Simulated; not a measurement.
**CO on a Ti(111) slab cut from the Im-3m phase: a line through an energy map**

One line of a two-coordinate grid on CO on a Ti(111) slab cut from the Im-3m phase (6 atoms of substrate and one adsorbate in a 1 × 1 cell): distance C7-O8 is varied, at height of the CO axis above the plane of Ti6 = 1.44 Å.

Program: an electronic-structure code. Level of theory: DFT PBE, scalar-relativistic, plane waves, PAW. These are calculated values, not measurements.

16 further runs of the same task are left out: 16 set aside as unsound or not needed. Runs told in other sessions of the task aren't counted.

## 1. The starting structure

Symmetry: Cm, No. 8, monoclinic system. Conventional cell: a = 7.974 Å, b = 4.604 Å, c = 22.497 Å, α = 90.00°, β = 90.00°, γ = 90.00°. Ti (site symmetry m) has 4 Ti at 2.71 to 2.82 Å in its first shell of neighbours. Around Ti (site symmetry m) lie 7 Ti at 2.49 to 2.82 Å. Ti (site symmetry m) has 7 Ti at 2.62 to 2.82 Å in its first shell of neighbours. Around Ti (site symmetry m) lie 7 Ti at 2.71 to 2.78 Å. Ti (site symmetry m) has 7 Ti at 2.49 to 2.86 Å and 1 C at 2.63 Å in its first shell of neighbours. Ti (site symmetry m) is surrounded by 4 Ti at 2.62 to 2.86 Å and 2 O at 2.76 Å and 2 C at 2.76 Å. C (site symmetry m) is surrounded by 1 O at 1.04 Å. O (site symmetry m) is surrounded by 1 C at 1.04 Å.

Structure file:

```xyz
8
Lattice="4.6037 0.0000 0.0000 -2.3019 3.9870 0.0000 0.0000 0.0000 22.4968" Properties=species:S:1:pos:R:3 pbc="T T T"
Ti    2.3019    1.3290    4.0000
Ti    0.0000    2.6580    4.9397
Ti    0.0000    0.0000    5.8795
Ti    2.3019    1.3290    6.7051
Ti    0.0000    2.6580    7.4342
Ti    0.0000    0.0000    8.4968
C     0.0000    3.4670    9.9368
O     0.0000    4.5070    9.9368
```

This is the geometry of the first run shown, built on a cell relaxed beforehand with the same method.

## 2. Plan of the line

Atoms count from 1 in the order of the input.

CO lies flat over one site of a rigid substrate while its bond length and height are varied.

- distance C7-O8: 8 values from 1.040 to 2.760 Å
- height of the CO axis above the plane of Ti6: 8 values from 0.80 to 3.60 Å

Nothing else is relaxed. Points are written as (first, second).

## 3. Grid point (1.040 Å, 1.44 Å)

The cell repeats along c, and a dipole correction in the vacuum removes the field between the copies.

input.yaml reads:

```yaml
crystal:
  lattice:
    - [4.6037402164, 0.0, 0.0]
    - [-2.3018701082, 3.9869559799, 0.0]
    - [0.0, 0.0, 22.4968206792]
  atoms:
    - { symbol: Ti, position: [0.6666666667, 0.3333333333, 0.1778029019] }
    - { symbol: Ti, position: [0.3333333333, 0.6666666667, 0.2195747837] }
    - { symbol: Ti, position: [0.0, 0.0, 0.2613466656] }
    - { symbol: Ti, position: [0.6666666667, 0.3333333333, 0.2980472718] }
    - { symbol: Ti, position: [0.3333333333, 0.6666666667, 0.3304570052] }
    - { symbol: Ti, position: [0.0, 0.0, 0.3776898434] }
    - { symbol: C, position: [0.4347873412, 0.8695746824, 0.4416988881] }
    - { symbol: O, position: [0.5652126588, 1.1304253176, 0.4416988881] }
basis:
  ecutwfc: 420
kpoints:
  mp_grid: { grid: [6, 6, 1] }
hamiltonian:
  xc: pbe
  pseudopotentials: { kind: paw, paw: { folder: soft_1 } }
scf:
  occupations: { method: gaussian, width: 0.1 }
output:
  forces: true
  eigenvalues: true
  write_density: true
  write_potential: true
  elf: true
  volumetric_format: npy
efield:
  axis: 3
  dipole_correction: true
  ramp_width: 0.04
```

Command:

```bash
$ dft run input.yaml --threads 1 --pin off --max-ram 3072MiB --backend cpu --events-out ev --progress --plain --runs-dir out
```

The log of the run, cut to the lines that bear on the results:

```text
Warning: RAYON_NUM_THREADS=1 ignored (pool sized by the plan → 1); use --threads N
[...]
Pseudopotentials: kind: paw
Pseudopotential: Ti, paw, valence charge 12, recommended cutoff 420 eV (normal), <dir>
Pseudopotential: C, paw, valence charge 4, recommended cutoff 420 eV (normal), <dir>
Pseudopotential: O, paw, valence charge 6, recommended cutoff 420 eV (normal), <dir>
Functional definition: PBE
[...]
Crystal: 8 atoms, lattice volume = 412.927 Å³
Basis set: ecut = 420 eV, 8133 PW (Γ), exchange–correlation on 64×64×320 points (8 copies of the dense FFT grid, shifted against one another)
Bands: 50, of which v1, the nominal top of the filled ones, is band 41 counted from 1 (40 counted from 0)
Symmetry: 2 space group operations
Space group: Cm (ITA 8), of the structure as read, at distance tolerance 7.4e-5 Å
k-points: 13 of 36 (time reversal used)
[...]
SCF iter   1: F=—  HF=-15819.053204 eV  |F-HF|=—  |Δ(HF+E_count)|=         —  Δρ=7.03e-2  dr2=1.05e2  ethr=3.10e-3  p=0.000 e·Å  D=9.65e-7 V/Å  ΔV_dip=-0.00 eV  dr2_dipole=2.39e-3  V_vac-E_F(+/−)=8.04/8.04 eV  ⟨swp⟩=8.0  Hψ=3060  notcnv=0
[...]
SCF iter  15: F=-15808.107071 eV  HF=-15808.107070 eV  |F-HF|=3.66e-7  |Δ(HF+E_count)|=   1.16e-6  Δρ=4.75e-6  dr2=9.49e-8  ethr=1.22e-10  p=0.042 e·Å  D=1.86e-2 V/Å  ΔV_dip=-0.42 eV  dr2_dipole=2.31e-10  V_vac-E_F(+/−)=3.03/3.45 eV  ⟨swp⟩=32.7  Hψ=6451  notcnv=0
[...]
WARN: The output density's exchange-correlation potential varies sharply where the density is thin. Do not read a vacuum level from v_tot or v_xc, or from such a field of the output density. On a cell that repeats whose density bears no net charge and no dipole along the vacuum's axis use [...]
SCF converged after 15 iterations
Free energy (F): -15808.107071 eV
[...]
E sigma→0 (E₀):  -15808.062527 eV
Entropy (-TS):   -0.089088 eV (-11.136 meV/atom)
Fermi energy:    1.461183 eV
Dipole field:    D = 0.018567 V/Å  (p = 0.042369 e·Å, saw-weighted, corrected)
Work function:   Φ+ = 3.0274 eV   Φ− = 3.4451 eV
Levels:          The Fermi level and band energies are counted from a zero that moves with the ramp; work functions are not
[...]
--- Forces (eV/Å), atoms counted from 1 ---
  atom   1  Ti     0.00000000     0.01106859     0.15288303
  atom   2  Ti     0.00000000    -0.02187787     0.33898158
  atom   3  Ti     0.00000000     0.08717555    -0.44279582
  atom   4  Ti     0.00000000     0.02152841    -0.48768236
  atom   5  Ti     0.00000000    -0.09139637     0.52516105
  atom   6  Ti     0.00000000    -0.00685267    -0.41401534
  atom   7  C      0.00000000   -20.18512074    -0.94882824
  atom   8  O      0.00000000    20.18561863     1.27637201
[...]
--- Band table (eV; the first three rows and the last of 13) ---
[...]
```

Run time: 59 s. Hardware: 1 thread of Arm Neoverse V1, shared host; peak memory 0.59 GiB.

Read from this run: work function 3.03 eV (top face), 3.45 eV (bottom face); dipole along +c 0.042 e·Å per cell.

Axes a, b and c in the maps are those of this run's conventional cell (a, b, c = 7.974, 4.604, 22.497 Å).

Density in a lattice plane of the grid's cell (edges 7.97 and 22.50 Å, at 0.000 of the third edge), which holds Ti and C and O.

Ten even steps from ' ' (0.00 e/Å³) to '@' (10.20 e/Å³):
```
                
                
                
                
                
                
                
                
                
                
      ..==::    
++              
--  ..==        
      ..  %%::  
@@    ..        
    ..==  --    
          ::    
                
                
                
```
Columns run along the first of these edges and rows up along the second, over one cell in 8 and 20 even steps from the bottom left corner. Atoms in the plane (fractional): Ti at (0.67, 0.18), Ti at (0.33, 0.22), Ti at (0.00, 0.26), Ti at (0.67, 0.30), Ti at (0.33, 0.33), Ti at (0.00, 0.38), C at (0.43, 0.44), O at (0.57, 0.44).

ELF in the same plane.

Values, 12 rows by 6 columns:
```
0.00 0.00 0.00 0.00 0.00 0.00
0.00 0.00 0.00 0.00 0.00 0.00
0.00 0.00 0.00 0.00 0.00 0.00
0.00 0.00 0.00 0.00 0.00 0.00
0.00 0.00 0.00 0.00 0.00 0.00
0.01 0.00 0.77 0.20 0.20 0.00
0.47 0.05 0.84 0.73 0.56 0.06
0.18 0.34 0.58 0.18 0.47 0.53
0.66 0.26 0.60 0.44 0.13 0.31
0.43 0.43 0.17 0.17 0.64 0.14
0.07 0.12 0.18 0.10 0.01 0.05
0.00 0.00 0.00 0.00 0.00 0.00
```
Columns run along the first of these edges and rows up along the second, over one cell in 6 and 12 even steps from the bottom left corner. Atoms in the plane (fractional): Ti at (0.67, 0.18), Ti at (0.33, 0.22), Ti at (0.00, 0.26), Ti at (0.67, 0.30), Ti at (0.33, 0.33), Ti at (0.00, 0.38), C at (0.43, 0.44), O at (0.57, 0.44).

Both are smooth fields of the valence electrons: close to the nuclei they are not physical.

Maxima of ELF outside the ion cores: 0.97 beside C, off the lines to its neighbours, 0.8 Å from C; 0.92 beside O, off the lines to its neighbours, 0.6 Å from O; 0.85 between the atoms, 0.6 Å from C.

## 4. Grid point (1.140 Å, 1.44 Å)

Changes to input.yaml since step 3:

```diff
@@ -12,4 +12,4 @@
     - { symbol: Ti, position: [0.0, 0.0, 0.3776898434] }
-    - { symbol: C, position: [0.4347873412, 0.8695746824, 0.4416988881] }
-    - { symbol: O, position: [0.5652126588, 1.1304253176, 0.4416988881] }
+    - { symbol: C, position: [0.4285168932, 0.8570337865, 0.4416988881] }
+    - { symbol: O, position: [0.5714831068, 1.1429662135, 0.4416988881] }
 basis:
@@ -26,6 +26,2 @@
   eigenvalues: true
-  write_density: true
-  write_potential: true
-  elf: true
-  volumetric_format: npy
 efield:
```

Command:

```bash
$ dft run input.yaml --threads 1 --pin off --max-ram 3072MiB --backend cpu --events-out ev --progress --plain --runs-dir out
```

The log of the run, cut to the lines that bear on the results:

```text
Warning: RAYON_NUM_THREADS=1 ignored (pool sized by the plan → 1); use --threads N
[...]
[... 5 set-up lines as earlier in the session ...]
[...]
Crystal: 8 atoms, lattice volume = 412.927 Å³
Basis set: ecut = 420 eV, 8133 PW (Γ), exchange–correlation on 64×64×320 points (8 copies of the dense FFT grid, shifted against one another)
Bands: 50, of which v1, the nominal top of the filled ones, is band 41 counted from 1 (40 counted from 0)
[... 2 set-up lines as earlier in the session ...]
k-points: 13 of 36 (time reversal used)
[...]
SCF converged after 16 iterations
Free energy (F): -15809.256749 eV
[...]
E sigma→0 (E₀):  -15809.211664 eV
Entropy (-TS):   -0.090170 eV (-11.271 meV/atom)
Fermi energy:    1.217283 eV
Dipole field:    D = -0.010637 V/Å  (p = -0.024274 e·Å, saw-weighted, corrected)
Work function:   Φ+ = 3.6749 eV   Φ− = 3.4356 eV
Levels:          The Fermi level and band energies are counted from a zero that moves with the ramp; work functions are not
[...]
--- Forces (eV/Å), atoms counted from 1 ---
  atom   1  Ti     0.00000000     0.03073962     0.16695690
  atom   2  Ti     0.00000000    -0.03309063     0.34475595
  atom   3  Ti     0.00000000     0.08192702    -0.47618968
  atom   4  Ti     0.00000000     0.02427618    -0.53397446
  atom   5  Ti     0.00000000    -0.03659254     0.70600978
  atom   6  Ti     0.00000000     0.04826689     0.10244624
  atom   7  C      0.00000000    -4.76483879    -1.23139509
  atom   8  O      0.00000000     4.64932662     0.92150660
[...]
--- Band table (eV; the first three rows and the last of 13) ---
[...]
```

Wall time 47 s (1 thread of Arm Neoverse V1, shared host); peak memory 0.58 GiB.

This gives work function 3.67 eV (top face), 3.44 eV (bottom face); dipole along +c -0.024 e·Å per cell.

## 5. Grid point (1.508 Å, 1.44 Å)

Changes to input.yaml since step 4:

```diff
@@ -12,4 +12,4 @@
     - { symbol: Ti, position: [0.0, 0.0, 0.3776898434] }
-    - { symbol: C, position: [0.4285168932, 0.8570337865, 0.4416988881] }
-    - { symbol: O, position: [0.5714831068, 1.1429662135, 0.4416988881] }
+    - { symbol: C, position: [0.4054416447, 0.8108832895, 0.4416988881] }
+    - { symbol: O, position: [0.5945583553, 1.1891167105, 0.4416988881] }
 basis:
```

Command:

```bash
$ dft run input.yaml --threads 1 --pin off --max-ram 3072MiB --backend cpu --events-out ev --progress --plain --runs-dir out
```

The log of the run, cut to the lines that bear on the results:

```text
[...]
SCF converged after 15 iterations
Free energy (F): -15807.781666 eV
[...]
E sigma→0 (E₀):  -15807.741374 eV
Entropy (-TS):   -0.080584 eV (-10.073 meV/atom)
Fermi energy:    0.486314 eV
Dipole field:    D = -0.098111 V/Å  (p = -0.223888 e·Å, saw-weighted, corrected)
Work function:   Φ+ = 5.6083 eV   Φ− = 3.4011 eV
Levels:          The Fermi level and band energies are counted from a zero that moves with the ramp; work functions are not
[...]
--- Forces (eV/Å), atoms counted from 1 ---
  atom   1  Ti     0.00000000     0.06796345     0.14864986
  atom   2  Ti     0.00000000    -0.07403543     0.42295601
  atom   3  Ti     0.00000000     0.03437981    -0.56371384
  atom   4  Ti     0.00000000     0.06076413    -0.47502885
  atom   5  Ti     0.00000000     0.17682032     1.35353362
  atom   6  Ti     0.00000000     0.18932146     1.83140865
  atom   7  C      0.00000000     6.53538364    -2.10034581
  atom   8  O      0.00000000    -6.99048609    -0.61745348
[...]
--- Band table (eV; the first three rows and the last of 13) ---
[...]
```

It took 46 s on 1 thread of Arm Neoverse V1, shared host; peak memory 0.58 GiB.

This gives work function 5.61 eV (top face), 3.40 eV (bottom face); dipole along +c -0.224 e·Å per cell.

## 6. Variant: ecutwfc 550 eV, mp_grid.grid [3, 3, 1]

Changes to input.yaml since step 5:

```diff
@@ -15,5 +15,5 @@
 basis:
-  ecutwfc: 420
+  ecutwfc: "550 eV"
 kpoints:
-  mp_grid: { grid: [6, 6, 1] }
+  mp_grid: { grid: [3, 3, 1] }
 hamiltonian:
```

Command:

```bash
$ dft run input.yaml --threads 1 --pin off --max-ram 3072MiB --backend cpu --events-out ev --progress --plain --runs-dir out
```

The log of the run, cut to the lines that bear on the results:

```text
Warning: RAYON_NUM_THREADS=1 ignored (pool sized by the plan → 1); use --threads N
[...]
[... 5 set-up lines as earlier in the session ...]
[...]
Crystal: 8 atoms, lattice volume = 412.927 Å³
Basis set: ecut = 550 eV, 12057 PW (Γ), exchange–correlation on 72×72×360 points (8 copies of the dense FFT grid, shifted against one another)
Bands: 50, of which v1, the nominal top of the filled ones, is band 41 counted from 1 (40 counted from 0)
[... 2 set-up lines as earlier in the session ...]
k-points: 4 of 9 (time reversal used)
[...]
SCF converged after 16 iterations
Free energy (F): -15807.790706 eV
[...]
E sigma→0 (E₀):  -15807.742967 eV
Entropy (-TS):   -0.095479 eV (-11.935 meV/atom)
Fermi energy:    0.495138 eV
Dipole field:    D = -0.099478 V/Å  (p = -0.227008 e·Å, saw-weighted, corrected)
Work function:   Φ+ = 5.6160 eV   Φ− = 3.3780 eV
Levels:          The Fermi level and band energies are counted from a zero that moves with the ramp; work functions are not
[...]
--- Forces (eV/Å), atoms counted from 1 ---
  atom   1  Ti     0.00000000     0.06895190     0.18438545
  atom   2  Ti     0.00000000    -0.09507207     0.23832468
  atom   3  Ti     0.00000000     0.00987307    -0.51110239
  atom   4  Ti     0.00000000     0.07687411    -0.40607653
  atom   5  Ti     0.00000000     0.19445470     1.35920215
  atom   6  Ti     0.00000000     0.22637096     1.80117004
  atom   7  C      0.00000000     6.58230294    -2.06834263
  atom   8  O      0.00000000    -7.06369221    -0.59749400
[...]
--- Band table (eV) ---
[...]
```

Run time: 22 s. Hardware: 1 thread of Arm Neoverse V1, shared host; peak memory 0.62 GiB.

```csv
run,ending,energy change,gap (eV),force (eV/Å),cycles,time
step 5,converged,0,0.00,7.02,15,46 s
variant,converged,-1.1 meV/atom,0.00,7.09,16,22 s
```

Changing the cutoff and k-point mesh moves the energy by -1.1 meV/atom, and the largest force goes from 7.02 to 7.09 eV/Å. More than one kind of setting changed, and this run alone doesn't tell their shares apart. Cost: 16 SCF cycles against 15, 22 s against 46 s.

(Part 1 of 2 ends here.)
